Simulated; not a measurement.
# NbN: response to strain

NbN is deformed so: equal xx and yy strain of +1 %. What stress and forces result, by LAPW, PAW and all-electron datasets made for the crystal?

Program: an electronic-structure code. Level of theory: DFT LDA, scalar-relativistic. These are calculated values, not measurements.

## 1. The starting structure

Symmetry: Fm-3m, No. 225, cubic system. The conventional cell has a = 4.389 Å, b = 4.389 Å, c = 4.389 Å, α = 90.00°, β = 90.00°, γ = 90.00°. Nb (site symmetry m-3m) has 6 N at 2.19 Å as nearest neighbours. N (site symmetry m-3m) is surrounded by 6 Nb at 2.19 Å.

As a file:

```
CELL_PARAMETERS angstrom
0.00000 2.19450 2.19450
2.19450 0.00000 2.19450
2.19450 2.19450 0.00000
ATOMIC_POSITIONS crystal
Nb 0.50000 0.50000 0.50000
N 0.00000 0.00000 0.00000
```

Atoms are numbered in the order of the input: Nb1, N2.

## 2. After the deformation

Space group Fm-3m before, I4/mmm after.

## 3. Full-potential LAPW

File input.yaml:

```yaml
crystal:
  lattice:
    - [0.0, 2.216445, 2.1945]
    - [2.216445, 0.0, 2.1945]
    - [2.216445, 2.216445, 0.0]
  atoms:
    - { symbol: Nb, position: [0.5, 0.5, 0.5] }
    - { symbol: "N", position: [0.0, 0.0, 0.0] }
kpoints:
  mp_grid: { grid: [13, 13, 13] }
  band_path:
    path:
      - [0.0, 0.0, 0.0]
      - [0.0, 0.5, 0.5]
      - [0.25, 0.75, 0.5]
      - [0.0, 0.5, 0.0]
      - [0.0, 0.0, 0.0]
      - [0.5, 0.5, 0.0]
      - [0.3775125, 0.6224875, 0.0]
      - [-0.3775125, 0.3775125, 0.0]
      - [0.0, 0.0, 0.0]
    npoints: 5
scf:
  occupations: { method: fermi_dirac, width: 0.08 }
hamiltonian:
  xc: lda
  pseudopotentials: { kind: all_electron, lapw: { basis_error: 0.00025 } }
output:
  forces: true
  stress: true
  eigenvalues: true
```

Started as:

```bash
> dft run input.yaml --threads 1 --pin off --max-ram 3072MiB --backend cpu --events-out ev --progress --plain --runs-dir out
```

Output:

```text
LAPW: plane waves up to 9.778 Å⁻¹, error target 2.5e-4 eV per atom; small_component_spin mean_spin; N in spheres of 1.004 Å, 7 of its electrons in bands, Dirac shells []; Nb in spheres of 1.191 Å, 31 of its electrons in bands, Dirac shells []
Engine: dft
Pseudopotentials: kind: all_electron
Pseudopotential: Nb, LAPW, valence charge 31, Koelling and Harmon's equation, gaussian nucleus
Pseudopotential: N, LAPW, valence charge 7, Koelling and Harmon's equation, gaussian nucleus
Functional definition: SPW92
  exchange = slater_x
  correlation = pw_c
Crystal: 2 atoms, lattice volume = 21.562 Å³
Basis set: ecut = 364.2944890763613 eV, 331 PW (Γ), exchange–correlation at level 2
Bands: 23, of which v1, the nominal top of the filled ones, is band 19 counted from 1 (18 counted from 0)
Symmetry: 16 space group operations
Space group: I4/mmm (ITA 139), of the structure as read, at distance tolerance 2.8e-5 Å
k-points: 196 of 2197
Non-local potential: Nb, projectors of the file, none
Non-local potential: N, projectors of the file, none
Initial density: superposition of atomic densities (chi_scale 0.1, normalization cell, long waves kept (reshape's long-wave potential 0.00 eV rms))
Initial wavefunctions: plane waves of lowest kinetic energy (no species holds an atomic orbital)
Functional: x = slater, c = lda
iter 1 solved again at ethr=1.87e-2 eV; its pass at ethr=1.00e-1 eV (dr2=7.12e0 eV) is discarded
SCF iter   1: F=—  HF=-105322.002113 eV  |F-HF|=—  |Δ(HF+E_count)|=         —  Δρ=1.62e-1  dr2=7.12e0  ethr=1.87e-2  ⟨swp⟩=2.0  Hψ=54675  notcnv=0
automatic band count: the SCF goes on with 27 bands, as 23 were too few: the levels above may hold too much charge
preconditioner: auto → Kerker (q_TF=auto, 2.999 Å⁻¹)  [metal: Δε(μ)=0.013 eV  Ē_g=24.538 eV  σ=0.080 eV  W_gap=0.04  n_scr=14 (ndim 8)  ℏωp=32.0 eV  f_vac=0.000  D(μ)=0.88/eV (n_scr^D=8)]
iter 2 solved again at ethr=2.95e-4 eV; its pass at ethr=1.87e-2 eV (dr2=1.12e-1 eV) is discarded
SCF iter   2: F=—  HF=-105318.910425 eV  |F-HF|=—  |Δ(HF+E_count)|=    3.09e0  Δρ=2.75e-2  dr2=1.12e-1  ethr=2.95e-4  ⟨swp⟩=2.1  Hψ=25739  notcnv=0
SCF iter   3: F=—  HF=-105318.754388 eV  |F-HF|=—  |Δ(HF+E_count)|=   1.56e-1  Δρ=4.20e-2  dr2=5.39e-1  ethr=2.94e-4  ⟨swp⟩=2.7  Hψ=16496  notcnv=0
SCF iter   4: F=—  HF=-105318.645542 eV  |F-HF|=—  |Δ(HF+E_count)|=         —  Δρ=7.93e-3  dr2=5.06e-3  ethr=2.94e-4  ⟨swp⟩=2.0  Hψ=15880  notcnv=0
the basis was enlarged: its passes take 270.6 KiB over the memory plan, 1 of 1 planned eigensolver slots
SCF iter   5: F=—  HF=-105318.636129 eV  |F-HF|=—  |Δ(HF+E_count)|=   9.41e-3  Δρ=2.85e-3  dr2=1.93e-3  ethr=1.33e-5  ⟨swp⟩=2.2  Hψ=14857  notcnv=0
SCF iter   6: F=—  HF=-105318.635050 eV  |F-HF|=—  |Δ(HF+E_count)|=   1.08e-3  Δρ=1.09e-3  dr2=3.57e-4  ethr=5.07e-6  ⟨swp⟩=2.0  Hψ=14807  notcnv=0
SCF iter   7: F=—  HF=-105318.634978 eV  |F-HF|=—  |Δ(HF+E_count)|=   7.16e-5  Δρ=3.28e-4  dr2=2.59e-5  ethr=9.40e-7  ⟨swp⟩=2.0  Hψ=14807  notcnv=0
SCF iter   8: F=—  HF=-105318.634975 eV  |F-HF|=—  |Δ(HF+E_count)|=   2.74e-6  Δρ=1.28e-4  dr2=4.64e-6  ethr=6.81e-8  ⟨swp⟩=2.0  Hψ=14807  notcnv=0
SCF iter   9: F=-105318.634974 eV  HF=-105318.634974 eV  |F-HF|=5.59e-8  |Δ(HF+E_count)|=   1.53e-6  Δρ=1.93e-5  dr2=7.43e-8  ethr=1.22e-8  ⟨swp⟩=2.0  Hψ=14807  notcnv=0
SCF 1 converged in 9 iterations: F = -105318.634974 eV  dr2 = 7.43e-8
NSCF: frozen V_eff on 41 k-points
SCF converged after 9 iterations
Free energy (F): -105318.634974 eV
Harris-Foulkes:  -105318.634974 eV  (|F-HF|=5.59e-8)
Internal energy: -105318.616739 eV  (E = F + TS)
E sigma→0 (E₀):  -105318.625856 eV
Entropy (-TS):   -0.018235 eV (-9.117 meV/atom)
Fermi energy:    21.768142 eV
--- Per-component energies (eV) ---
  E_band       = -5178.080695
  E_kinetic    = 108865.499981
  E_xc         = -3306.911254
  E_electrostatic = -210877.205466  (all electrons and nuclei)
  E_smearing   = -0.018235  (= −TS)
  E_closure    = 0.000000  (closes the sum)
  E_atoms      = -105295.809283  (free atoms, spherical and without spin; not in F)
  Σ components = -105318.634974   (vs F -105318.634974, Δ=0.00e0)
  Basis errors (estimates in eV, not in F): energy 8.9e-5 per atom: plane waves 8.0e-5 (4.5e-5 summed), levels above the bands 6.2e-88, relativity 1.1e-8, radial functions 8.3e-6, core shells 2.9e-12; eigenvalues (radial functions only) 8.9e-6; not estimated: angular momenta, meshes, grids; target (lapw.basis_error) 2.5e-4; muffin-tin radii N 1.004 Å, Nb 1.191 Å
--- Forces (eV/Å), atoms counted from 1 ---
  atom   1  Nb     0.00000000     0.00000000     0.00000000
  atom   2  N      0.00000000     0.00000000     0.00000000
  max |Σ_I F_I| component: 5.03e-30 eV/Å
--- Stress (GPa, compression-positive) ---
      -15.454921       0.000000       0.000000
        0.000000     -15.454921       0.000000
        0.000000       0.000000      -9.895967
  P = ⅓ Tr σ = -13.6019 GPa (-136.019 kbar)
--- Band table (eV; the first three rows and the last of 196) ---
  k-point 0: bands = ["-413.6174", "-352.8497", "-322.2353", "-322.2353", "-322.2335", "-172.5047", "-172.5025", "-172.4811", "-172.4802", "-172.4802", "-34.4637", "-10.1927", "-10.1916", "-10.1916", "4.4601", "18.4668", "18.4668", "18.5115", "19.7437", "19.7437", "19.8528", "21.5225", "21.6298", "24.9483", "31.1601", "44.0864", "44.3204"]
  k-point 1: bands = ["-413.6174", "-352.8497", "-322.2353", "-322.2353", "-322.2335", "-172.5047", "-172.5025", "-172.4811", "-172.4802", "-172.4802", "-34.4564", "-10.2546", "-10.1972", "-10.1971", "4.5877", "17.8147", "17.9487", "17.9852", "19.9607", "20.0068", "20.1415", "22.1058", "22.2206", "25.2906", "31.5394", "42.8983", "43.4737"]
  k-point 2: bands = ["-413.6174", "-352.8497", "-322.2353", "-322.2353", "-322.2335", "-172.5047", "-172.5025", "-172.4811", "-172.4802", "-172.4802", "-34.4363", "-10.4245", "-10.2127", "-10.2102", "4.9462", "16.6138", "17.0459", "17.0763", "20.4243", "20.4605", "20.6053", "23.3641", "23.4942", "26.1261", "32.5176", "40.8759", "41.6565"]
  k-point 195: bands = ["-413.6174", "-352.8497", "-322.2353", "-322.2353", "-322.2335", "-172.5047", "-172.5025", "-172.4811", "-172.4802", "-172.4802", "-34.2906", "-11.0178", "-10.5537", "-10.5182", "5.2490", "16.1142", "16.4969", "17.5412", "18.0739", "23.6588", "24.4345", "24.4459", "25.8340", "31.1362", "31.1438", "37.4667", "38.0520"]
```

It took 43 s on 1 thread of Arm Neoverse V2, shared host; peak memory 0.77 GiB.

In short: pressure -13.60 GPa; no gap.

## 4. PAW with frozen cores

File input.yaml:

```yaml
crystal:
  lattice:
    - [0.0, 2.216445, 2.1945]
    - [2.216445, 0.0, 2.1945]
    - [2.216445, 2.216445, 0.0]
  atoms:
    - { symbol: Nb, position: [0.5, 0.5, 0.5] }
    - { symbol: "N", position: [0.0, 0.0, 0.0] }
kpoints:
  mp_grid: { grid: [13, 13, 13] }
scf:
  occupations: { method: fermi_dirac, width: 0.08 }
hamiltonian:
  xc: lda
  pseudopotentials: { kind: paw }
output:
  forces: true
  stress: true
  eigenvalues: true
  efg: { contact_densities: true }
  write_density: true
  write_potential: true
  elf: true
  volumetric_format: npy
```

Started as:

```bash
> dft run input.yaml --threads 1 --pin off --max-ram 3072MiB --backend cpu --events-out ev --progress --plain --runs-dir out
```

Output:

```text
Nb: output.efg is read without spin–orbit coupling, which moves field gradients at and beside such atoms by some per cent and up to a factor of two; PAW files take it under magnetization.noncollinear and magnetization.spin_orbit
[... 1 set-up line as earlier in the session ...]
Pseudopotentials: kind: paw
Pseudopotential: Nb, paw, valence charge 13, recommended cutoff 420 eV (normal)
Pseudopotential: N, paw, valence charge 5, recommended cutoff 420 eV (normal)
[... 3 set-up lines as earlier in the session ...]
Crystal: 2 atoms, lattice volume = 21.562 Å³
Basis set: ecut = 420 eV, 411 PW (Γ)
Bands: 13, of which v1, the nominal top of the filled ones, is band 9 counted from 1 (8 counted from 0)
[... 2 set-up lines as earlier in the session ...]
k-points: 196 of 2197
Non-local potential: Nb, projectors of the file, l = 0: 3, l = 1: 2, l = 2: 2, l = 3: 1
Non-local potential: N, projectors of the file, l = 0: 2, l = 1: 2, l = 2: 1
PAW form: soft (Blöchl's): semilocal exchange-correlation on the pseudo side does not see the compensation charge
PAW frozen core: Nb, regenerated for the run's functional, and the local potential with it (the file was generated under x = pbe(κ = 0.804, μ = 0.2195149727645171), c = pbe(β = 0.06672455060314922))
PAW frozen core: N, regenerated for the run's functional, and the local potential with it (the file was generated under x = pbe(κ = 0.804, μ = 0.2195149727645171), c = pbe(β = 0.06672455060314922))
PAW one-centre angular grid: Nb, 590 points (default); XC on 64 Gauss nodes
PAW one-centre angular grid: N, 110 points (default); XC on 64 Gauss nodes
Initial density: superposition of atomic densities (neutral atoms: chi_scale 0, normalization atom), corrected by the library's trained network
Initial wavefunctions: pseudopotential atomic-orbital guess
[... 1 set-up line as earlier in the session ...]
SCF iter   1: F=—  HF=-4818.888159 eV  |F-HF|=—  |Δ(HF+E_count)|=         —  Δρ=9.03e-3  dr2=1.39e-2  ethr=1.77e-3  ⟨swp⟩=5.1  Hψ=30127  notcnv=0  defer=12
automatic band count: the SCF goes on with 17 bands, as 13 were too few: the levels above may hold too much charge
preconditioner: auto → none  [metal: Δε(μ)=0.022 eV  Ē_g=14.728 eV  σ=0.080 eV  W_gap=0.07  n_scr=8 (ndim 8)  ℏωp=25.3 eV  f_vac=0.000  D(μ)=0.85/eV (n_scr^D=8)  sad-step TF]
SCF iter   2: F=—  HF=-4818.886489 eV  |F-HF|=—  |Δ(HF+E_count)|=   1.67e-3  Δρ=6.03e-3  dr2=7.36e-3  ethr=7.73e-5  ⟨swp⟩=1.0  Hψ=4903  notcnv=0  defer=26
SCF iter   3: F=—  HF=-4818.884900 eV  |F-HF|=—  |Δ(HF+E_count)|=   1.59e-3  Δρ=9.62e-4  dr2=7.57e-5  ethr=4.09e-5  ⟨swp⟩=1.3  Hψ=3182  notcnv=0  defer=26
SCF iter   4: F=—  HF=-4818.884871 eV  |F-HF|=—  |Δ(HF+E_count)|=   2.87e-5  Δρ=2.04e-4  dr2=9.73e-6  ethr=4.20e-7  ⟨swp⟩=2.0  Hψ=4851  notcnv=0  defer=26
SCF iter   5: F=—  HF=-4818.884868 eV  |F-HF|=—  |Δ(HF+E_count)|=   3.37e-6  Δρ=4.03e-5  dr2=2.18e-7  ethr=5.41e-8  ⟨swp⟩=2.9  Hψ=4683  notcnv=0  defer=26
SCF iter   6: F=-4818.884867 eV  HF=-4818.884867 eV  |F-HF|=5.09e-11  |Δ(HF+E_count)|=   6.70e-8  Δρ=2.71e-6  dr2=3.81e-10  ethr=5.56e-10  ⟨swp⟩=10.0  Hψ=19302  notcnv=0
SCF 1 converged in 6 iterations: F = -4818.884867 eV  dr2 = 3.81e-10
SCF converged after 6 iterations
Free energy (F): -4818.884867 eV
Harris-Foulkes:  -4818.884867 eV  (|F-HF|=5.09e-11)
Internal energy: -4818.866584 eV  (E = F + TS)
E sigma→0 (E₀):  -4818.875726 eV
Entropy (-TS):   -0.018284 eV (-9.142 meV/atom)
Fermi energy:    19.915705 eV
--- Per-component energies (eV) ---
  E_band       = -20.244085
  E_kinetic    = 527.115715
  E_local      = -739.617985  (includes V_loc(G=0)·N_el)
  E_nonlocal   = 169.523411
  E_hartree    = 221.412906
  E_xc         = -235.036665
  E_vxc        = -290.142635  (∫ρ·V_xc dr)
  E_paw        = -3082.505783  (= ΣΔE_a)
  E_vpaw       = -129.948206  (= ΣTr[D̂ρ^β])
  E_aug_tail   = 0.000086  (compensation charges beyond the density's cutoff)
  E_ewald      = -1680.264006
  E_core_change = 0.505738  (= ΣΔE_core)
  E_smearing   = -0.018284  (= −TS)
  E_closure    = -0.000000  (closes the sum)
  Σ components = -4818.884867   (vs F -4818.884867, Δ=0.00e0)
--- Forces (eV/Å), atoms counted from 1 ---
  atom   1  Nb     0.00000000    -0.00000000    -0.00000000
  atom   2  N     -0.00000000     0.00000000    -0.00000000
  max |Σ_I F_I| component: 2.37e-29 eV/Å
--- Stress (GPa, compression-positive) ---
      -15.428269       0.000000       0.000000
        0.000000     -15.428269      -0.000000
        0.000000       0.000000      -9.872869
  P = ⅓ Tr σ = -13.5765 GPa (-135.765 kbar)
--- PAW observables at the nuclei: V_zz in 10²¹ V/m², potentials from the cell's mean, atoms counted from 1 ---
  atom   1  Nb V_zz =    -1.801434   η = 0.0000   by run symmetry: allowed
            electrostatic potential = -6145.288147 V   contact ρ = 538564.240493 e/Å³
  atom   2  N  V_zz =    -0.347199   η = 0.0000   by run symmetry: allowed
            electrostatic potential = -525.605046 V   contact ρ = 1390.751846 e/Å³
--- Band table (eV; the first three rows and the last of 196) ---
  k-point 0: bands = ["-36.3218", "-12.0555", "-12.0542", "-12.0542", "2.6054", "16.6165", "16.6165", "16.6610", "17.8938", "17.8938", "18.0028", "19.6742", "19.7817", "23.0893", "29.3040", "42.2301", "42.4643"]
  k-point 1: bands = ["-36.3146", "-12.1172", "-12.0598", "-12.0598", "2.7330", "15.9641", "16.0986", "16.1350", "18.1107", "18.1568", "18.2914", "20.2569", "20.3718", "23.4316", "29.6830", "41.0411", "41.6186"]
  k-point 2: bands = ["-36.2944", "-12.2869", "-12.0753", "-12.0728", "3.0917", "14.7634", "15.1957", "15.2260", "18.5738", "18.6099", "18.7551", "21.5140", "21.6440", "24.2675", "30.6607", "39.0175", "39.8018"]
  k-point 195: bands = ["-36.1484", "-12.8790", "-12.4156", "-12.3802", "3.3966", "14.2611", "14.6480", "15.6890", "16.2231", "21.8083", "22.5795", "22.5908", "23.9761", "29.2811", "29.2966", "35.6082", "36.1930"]
```

Wall time 5.1 s (1 thread of Arm Neoverse V2, shared host); peak memory 0.38 GiB.

This run gives: pressure -13.58 GPa; no gap; Vzz Nb1 -1.80 (η = 0.00), N2 -0.35 (η = 0.00) (10²¹ V/m²).

The fields are shown in the conventional cell of this run's space group, carried over from its grid by interpolation.

Density in a lattice plane of the grid's cell (edges 3.13 and 4.39 Å, at 0.000 of the third edge), which holds Nb and N.

Values in e/Å³, 12 rows by 8 columns:
```
3.06 2.00 0.64 0.26 0.19 0.26 0.64 2.00
1.14 0.79 0.36 0.19 0.16 0.19 0.36 0.79
0.62 0.47 0.27 0.17 0.14 0.17 0.27 0.47
2.13 1.44 0.47 0.20 0.16 0.20 0.47 1.44
4.99 4.08 1.17 0.27 0.19 0.27 1.17 4.08
4.23 5.12 1.71 0.32 0.22 0.32 1.71 5.12
4.99 4.08 1.17 0.27 0.19 0.27 1.17 4.08
2.13 1.44 0.47 0.20 0.16 0.20 0.47 1.44
0.62 0.47 0.27 0.17 0.14 0.17 0.27 0.47
1.14 0.79 0.36 0.19 0.16 0.19 0.36 0.79
3.06 2.00 0.64 0.26 0.19 0.26 0.64 2.00
3.53 2.96 0.85 0.30 0.21 0.30 0.85 2.96
```
Columns run along the first of these edges and rows up along the second, over one cell in 8 and 12 even steps from the bottom left corner. Atoms in the plane (fractional): Nb at (0.00, 0.50), N at (0.00, 0.00).

ELF in the same plane.

Ten even steps from '0' (0.01) to '9' (0.78):
```
247998532223589974
899997532223579999
999875422222457899
666543322222334566
222222222122222222
444322111211122344
888643212221234688
899974212221247999
468986312221368986
037996312221369973
468986312221368986
899974212221247999
888643212221234688
444322111211122344
222222222122222222
666543322222334566
999875422222457899
899997532223579999
247998532223589974
016998632223689961
```
Columns run along the first of these edges and rows up along the second, over one cell in 18 and 20 even steps from the bottom left corner. Atoms in the plane (fractional): Nb at (0.00, 0.50), N at (0.00, 0.00).

Both are smooth fields of the valence electrons: close to the nuclei they are not physical.

The highest ELF values outside the cores: 0.80 in the shell around N, 0.6 Å from N.

[end of part 1 of 2]
